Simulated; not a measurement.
**C3H8OSi: single points with varied inputs**

How do the results and run time of C3H8OSi respond when the settings are drawn wide?

The runs use an electronic-structure code, Gaussian basis; the settings change from run to run.

## (1) The geometry

The structure was relaxed beforehand with PBE0-D4 in a triple-zeta def2 set.

SMILES `OCC1C[SiH2]1`, 13 atoms, charge 0, spin multiplicity 1.

Atoms are counted from 1 here; the program's logs count them from 0.

Bond lengths: O1–C2 1.415 Å, O1–H6 0.961 Å, C2–C3 1.501 Å, C2–H7 1.092 Å, C2–H8 1.101 Å, C3–C4 1.548 Å, C3–Si5 1.852 Å, C3–H9 1.088 Å, C4–Si5 1.848 Å, C4–H10 1.085 Å, C4–H11 1.088 Å, Si5–H12 1.477 Å, Si5–H13 1.478 Å. Angles: C2–O1–H6 107.6°, O1–C2–C3 112.8°, O1–C2–H7 105.8°, O1–C2–H8 110.4°, C3–C2–H7 110.5°, C3–C2–H8 109.9°, H7–C2–H8 107.2°, C2–C3–C4 117.2°, C2–C3–Si5 122.8°, C2–C3–H9 113.3°, C4–C3–Si5 65.1°, C4–C3–H9 113.8°, Si5–C3–H9 116.1°, C3–C4–Si5 65.4°, C3–C4–H10 117.2°, C3–C4–H11 115.7°, Si5–C4–H10 120.6°, Si5–C4–H11 117.2° and more.

## (2) RPBE/pcseg-2

Set apart from the defaults: unrestricted orbitals, D4 dispersion, the search for lower states set to off.

in.yaml reads:

```yaml
crystal:
  periodic: [false, false, false]
  atoms:
    - {symbol: O, position_ang: [-2.267767, -0.684329, 0.049660]}
    - {symbol: C, position_ang: [-1.287126, 0.148380, -0.539927]}
    - {symbol: C, position_ang: [0.102412, -0.401197, -0.402034]}
    - {symbol: C, position_ang: [0.767205, -0.303007, 0.992046]}
    - {symbol: Si, position_ang: [1.605010, 0.678533, -0.330253]}
    - {symbol: H, position_ang: [-1.978522, -0.884098, 0.944596]}
    - {symbol: H, position_ang: [-1.562033, 0.230885, -1.593552]}
    - {symbol: H, position_ang: [-1.333582, 1.160958, -0.110320]}
    - {symbol: H, position_ang: [0.231570, -1.369270, -0.882057]}
    - {symbol: H, position_ang: [1.226506, -1.202596, 1.387378]}
    - {symbol: H, position_ang: [0.209048, 0.250872, 1.743714]}
    - {symbol: H, position_ang: [2.872482, 0.193674, -0.913792]}
    - {symbol: H, position_ang: [1.435297, 2.146599, -0.330659]}
basis:
  gaussian: {orbitals: pcseg-2}
magnetization: {spin_polarized: true, initial_magnetization: 0}
hamiltonian: {xc: {name: RPBE}, dispersion: d4}
scf: {lower_state_search: off}
output: {forces: true}
```

Launch:

```bash
$ dft run in.yaml --threads 4 --pin off --events-out ev --progress --plain --max-ram 10444MiB
```

Output (excerpt; [...] marks lines left out):

```text
Functional definition: RPBE
  name "RPBE"
  cite "Hammer, Hansen & Nørskov, Phys. Rev. B 59, 7413 (1999) doi:10.1103/PhysRevB.59.7413"
  cite "Perdew, Burke & Ernzerhof, Phys. Rev. Lett. 77, 3865 (1996) doi:10.1103/PhysRevLett.77.3865"
[...]
1308 factors; their error is unknown
[...]
mean field -13166.69603983 eV, -483.8671547568 hartree, gradient 8.8e-6 eV, S^2 0.000000; 0 other end points of the search recorded, 0 dependent functions left out
[...]
reference -13166.69609695 eV, -483.8671568557 hartree; 24, 24 occupied and 242, 242 virtual orbitals, 1308 factors
Total energy: -13167.68276491 eV, -483.9034162344 hartree
Atom 0 at    -2.267767    -0.684329     0.049660 Å, force    -0.717202    -0.391678    -0.111550 eV/Å
Atom 1 at    -1.287126     0.148380    -0.539927 Å, force     0.218691     0.349571    -0.193998 eV/Å
Atom 2 at     0.102412    -0.401197    -0.402034 Å, force    -0.042492    -0.162036    -0.151825 eV/Å
Atom 3 at     0.767205    -0.303007     0.992046 Å, force    -0.017750    -0.093011     0.283524 eV/Å
Atom 4 at     1.605010     0.678533    -0.330253 Å, force     0.306881     0.274193    -0.171421 eV/Å
Atom 5 at    -1.978522    -0.884098     0.944596 Å, force     0.137459    -0.092077     0.435910 eV/Å
Atom 6 at    -1.562033     0.230885    -1.593552 Å, force    -0.058301     0.027992    -0.236654 eV/Å
Atom 7 at    -1.333582     1.160958    -0.110320 Å, force     0.020201     0.243982     0.076514 eV/Å
Atom 8 at     0.231570    -1.369270    -0.882057 Å, force     0.029715    -0.190611    -0.107595 eV/Å
Atom 9 at     1.226506    -1.202596     1.387378 Å, force     0.104343    -0.181825     0.089190 eV/Å
Atom 10 at     0.209048     0.250872     1.743714 Å, force    -0.109596     0.109604     0.153753 eV/Å
Atom 11 at     2.872482     0.193674    -0.913792 Å, force     0.157188    -0.065864    -0.068451 eV/Å
Atom 12 at     1.435297     2.146599    -0.330659 Å, force    -0.029138     0.171761     0.002602 eV/Å
Dipole moment:     0.298709     0.060360     0.138498 e Å
Checks for a lower state left out: stability, starts, cluster_reference, orbital_swaps, neighbouring_geometries, increment
```

Run time: 3.5 s. Hardware: 4 threads of Arm Neoverse V1, shared host; peak memory 0.55 GiB.

Largest force 0.825 eV/Å, dipole 1.61 D, ⟨S²⟩ 0.000.

## (3) wB97/def2-SVP

Options: unrestricted orbitals, a grid of angular degree 11, high accuracy.

in.yaml, as its differences from that of step 2:

```diff
@@ -17,6 +17,6 @@
 basis:
-  gaussian: {orbitals: pcseg-2}
+  gaussian: {orbitals: def2-SVP, final_grid: {core_spheres: 5, valence_spheres: 4, degree: 11}}
 magnetization: {spin_polarized: true, initial_magnetization: 0}
-hamiltonian: {xc: {name: RPBE}, dispersion: d4}
-scf: {lower_state_search: off}
+hamiltonian: {xc: {name: wB97}}
+accuracy: high
 output: {forces: true}
```

Same command.

Output (excerpt; [...] marks lines left out):

```text
Functional definition: wB97
  name "wB97"
  cite "Chai & Head-Gordon, J. Chem. Phys. 128, 084106 (2008) doi:10.1063/1.2834918"
  cite "Becke, J. Chem. Phys. 107, 8554 (1997) doi:10.1063/1.475007"
[...]
  # The coefficients of nought are those of the uniform gas.
[...]
      + integral(e_c_pw_opposite_spin*poly(b97_u_opposite, 1, cos1, cos2, cos3, cos4))
2749 factors; integrals over basis functions are off by at most 3.8e-9 eV
642 factors; integrals over basis functions are off by at most 2.5e-9 eV
[...]
mean field -13157.19267218 eV, -483.5179124372 hartree, gradient 5.9e-8 eV, S^2 0.000000; 0 other end points of the search recorded, 0 dependent functions left out
[...]
reference -13157.19267145 eV, -483.5179124102 hartree; 24, 24 occupied and 90, 90 virtual orbitals, 2749 factors
Total energy: -13157.19267145 eV, -483.5179124102 hartree
[...]
Atom 3 at     0.767205    -0.303007     0.992046 Å, force     0.091663     0.058954    -0.325602 eV/Å
Atom 4 at     1.605010     0.678533    -0.330253 Å, force     0.005583    -0.037198    -0.077320 eV/Å
Atom 5 at    -1.978522    -0.884098     0.944596 Å, force     0.077030    -0.006464     0.139946 eV/Å
Atom 6 at    -1.562033     0.230885    -1.593552 Å, force     0.032423     0.068655    -0.391383 eV/Å
Atom 7 at    -1.333582     1.160958    -0.110320 Å, force     0.021502     0.328440     0.180148 eV/Å
Atom 8 at     0.231570    -1.369270    -0.882057 Å, force     0.077676    -0.363813    -0.198918 eV/Å
Atom 9 at     1.226506    -1.202596     1.387378 Å, force     0.181729    -0.369720     0.192992 eV/Å
Atom 10 at     0.209048     0.250872     1.743714 Å, force    -0.285844     0.220603     0.203733 eV/Å
Atom 11 at     2.872482     0.193674    -0.913792 Å, force     0.092429    -0.026277    -0.036730 eV/Å
Atom 12 at     1.435297     2.146599    -0.330659 Å, force    -0.012545     0.121291     0.007215 eV/Å
Dipole moment:     0.343232     0.094922     0.132522 e Å
```

Wall time 3.8 s (4 threads of Arm Neoverse V1, shared host); peak memory 0.55 GiB.

Largest force 0.641 eV/Å, dipole 1.83 D, ⟨S²⟩ 0.000.

## (4) wB97X-V/6-31G*

Set apart from the defaults: multiplicity 3, atoms shaken by 0.08 Å, density fitting with def2-universal-jkfit.

in.yaml reads:

```yaml
crystal:
  periodic: [false, false, false]
  atoms:
    - {symbol: O, position_ang: [-2.367103, -0.612589, -0.013318]}
    - {symbol: C, position_ang: [-1.208424, 0.087646, -0.582452]}
    - {symbol: C, position_ang: [0.184072, -0.227038, -0.289210]}
    - {symbol: C, position_ang: [0.882693, -0.349343, 0.916752]}
    - {symbol: Si, position_ang: [1.425342, 0.789441, -0.303370]}
    - {symbol: H, position_ang: [-1.978183, -0.984192, 0.981457]}
    - {symbol: H, position_ang: [-1.692478, 0.286948, -1.626531]}
    - {symbol: H, position_ang: [-1.442069, 1.100307, -0.039215]}
    - {symbol: H, position_ang: [0.307933, -1.454389, -0.822456]}
    - {symbol: H, position_ang: [1.176835, -1.237198, 1.299720]}
    - {symbol: H, position_ang: [0.200094, 0.284182, 1.921058]}
    - {symbol: H, position_ang: [2.897215, 0.195676, -1.002559]}
    - {symbol: H, position_ang: [1.483823, 2.028813, -0.366641]}
basis:
  gaussian: {orbitals: "6-31G*", fitting: {mean_field: def2-universal-jkfit}}
magnetization: {spin_polarized: true, initial_magnetization: 2}
hamiltonian: {xc: {name: wB97X-V}}
output: {forces: true}
```

The command is unchanged.

Output (excerpt; [...] marks lines left out):

```text
Functional definition: wB97X-V
  name "wB97X-V"
  cite "Mardirossian & Head-Gordon, Phys. Chem. Chem. Phys. 16, 9904 (2014) doi:10.1039/C3CP54374A"
  cite "Becke, J. Chem. Phys. 107, 8554 (1997) doi:10.1063/1.475007"
  cite "Vydrov & Van Voorhis, J. Chem. Phys. 133, 244103 (2010) doi:10.1063/1.3521275"
[...]
      + integral(e_c_pw_opposite_spin*poly(b97_u_opposite, cos0, cos1)) + vv10(b, c)
574 factors; integrals over basis functions are off by at most 1.0e-1 eV
574 factors; integrals over basis functions are off by at most 3.2e-7 eV
[...]
mean field -13149.58190474 eV, -483.2382218924 hartree, gradient 4.4e-6 eV, S^2 2.011588; 6 other end points of the search recorded, 0 dependent functions left out
[...]
reference -13149.58190395 eV, -483.2382218632 hartree; 25, 23 occupied and 70, 72 virtual orbitals, 574 factors
Total energy: -13149.58190395 eV, -483.2382218632 hartree
[...]
Atom 3 at     0.882693    -0.349343     0.916752 Å, force    -5.503520     2.412492     5.766701 eV/Å
Atom 4 at     1.425342     0.789441    -0.303370 Å, force     8.659439    -1.869732    -3.881604 eV/Å
Atom 5 at    -1.978183    -0.984192     0.981457 Å, force    -1.877915     1.462660    -4.050378 eV/Å
Atom 6 at    -1.692478     0.286948    -1.626531 Å, force     2.191389    -0.575982     1.112073 eV/Å
Atom 7 at    -1.442069     1.100307    -0.039215 Å, force     1.027747    -0.667758    -1.030931 eV/Å
Atom 8 at     0.307933    -1.454389    -0.822456 Å, force     0.451199     0.234448    -0.200976 eV/Å
Atom 9 at     1.176835    -1.237198     1.299720 Å, force     2.142015    -3.538729     1.140239 eV/Å
Atom 10 at     0.200094     0.284182     1.921058 Å, force     1.914717    -1.566112    -1.803484 eV/Å
Atom 11 at     2.897215     0.195676    -1.002559 Å, force    -1.334811     0.663458     1.325026 eV/Å
Atom 12 at     1.483823     2.028813    -0.366641 Å, force     0.300223     7.964451    -0.839421 eV/Å
Dipole moment:     0.216578     0.287160     0.280083 e Å
```

It took 16 s on 4 threads of Arm Neoverse V1, shared host; peak memory 0.55 GiB.

Largest force 9.672 eV/Å, dipole 2.19 D, ⟨S²⟩ 2.012.

## (5) revPBE0/aug-pcseg-2

in.yaml reads:

```yaml
crystal:
  periodic: [false, false, false]
  atoms:
    - {symbol: O, position_ang: [-2.267767, -0.684329, 0.049660]}
    - {symbol: C, position_ang: [-1.287126, 0.148380, -0.539927]}
    - {symbol: C, position_ang: [0.102412, -0.401197, -0.402034]}
    - {symbol: C, position_ang: [0.767205, -0.303007, 0.992046]}
    - {symbol: Si, position_ang: [1.605010, 0.678533, -0.330253]}
    - {symbol: H, position_ang: [-1.978522, -0.884098, 0.944596]}
    - {symbol: H, position_ang: [-1.562033, 0.230885, -1.593552]}
    - {symbol: H, position_ang: [-1.333582, 1.160958, -0.110320]}
    - {symbol: H, position_ang: [0.231570, -1.369270, -0.882057]}
    - {symbol: H, position_ang: [1.226506, -1.202596, 1.387378]}
    - {symbol: H, position_ang: [0.209048, 0.250872, 1.743714]}
    - {symbol: H, position_ang: [2.872482, 0.193674, -0.913792]}
    - {symbol: H, position_ang: [1.435297, 2.146599, -0.330659]}
basis:
  gaussian: {orbitals: aug-pcseg-2}
hamiltonian: {xc: {name: revPBE0}}
output: {forces: true}
```

The command is unchanged.

Output (excerpt; [...] marks lines left out):

```text
Functional definition: revPBE0
  name "revPBE0"
  cite "Zhang & Yang, Phys. Rev. Lett. 80, 890 (1998) doi:10.1103/PhysRevLett.80.890"
  cite "Adamo & Barone, J. Chem. Phys. 110, 6158 (1999) doi:10.1063/1.478522"
  cite "Perdew, Burke & Ernzerhof, Phys. Rev. Lett. 77, 3865 (1996) doi:10.1103/PhysRevLett.77.3865"
[...]
1639 factors; their error is unknown
[...]
mean field -13163.47432536 eV, -483.7487589335 hartree, gradient 2.8e-5 eV, S^2 0.000000; 0 other end points of the search recorded, 0 dependent functions left out
[...]
reference -13163.47439145 eV, -483.7487613622 hartree; 24, 24 occupied and 394, 394 virtual orbitals, 1639 factors
Total energy: -13163.47439145 eV, -483.7487613622 hartree
Atom 0 at    -2.267767    -0.684329     0.049660 Å, force    -0.110403    -0.115243     0.210966 eV/Å
[...]
Atom 3 at     0.767205    -0.303007     0.992046 Å, force     0.044528    -0.029338     0.172837 eV/Å
Atom 4 at     1.605010     0.678533    -0.330253 Å, force     0.101266     0.075749    -0.039754 eV/Å
Atom 5 at    -1.978522    -0.884098     0.944596 Å, force    -0.074280     0.009923    -0.117199 eV/Å
Atom 6 at    -1.562033     0.230885    -1.593552 Å, force    -0.003596     0.006581     0.015542 eV/Å
Atom 7 at    -1.333582     1.160958    -0.110320 Å, force    -0.026493    -0.027728    -0.021745 eV/Å
Atom 8 at     0.231570    -1.369270    -0.882057 Å, force     0.003295     0.010987     0.004513 eV/Å
Atom 9 at     1.226506    -1.202596     1.387378 Å, force    -0.004167     0.006906     0.004405 eV/Å
Atom 10 at     0.209048     0.250872     1.743714 Å, force     0.013759    -0.019652    -0.000598 eV/Å
Atom 11 at     2.872482     0.193674    -0.913792 Å, force     0.025499    -0.001481    -0.013318 eV/Å
Atom 12 at     1.435297     2.146599    -0.330659 Å, force     0.009946     0.025348    -0.005122 eV/Å
Dipole moment:     0.339679     0.085931     0.126854 e Å
```

It took 14 s on 4 threads of Arm Neoverse V1, shared host; peak memory 2 GiB.

Largest force 0.265 eV/Å, dipole 1.79 D.

(Part 1 of 2 ends here.)
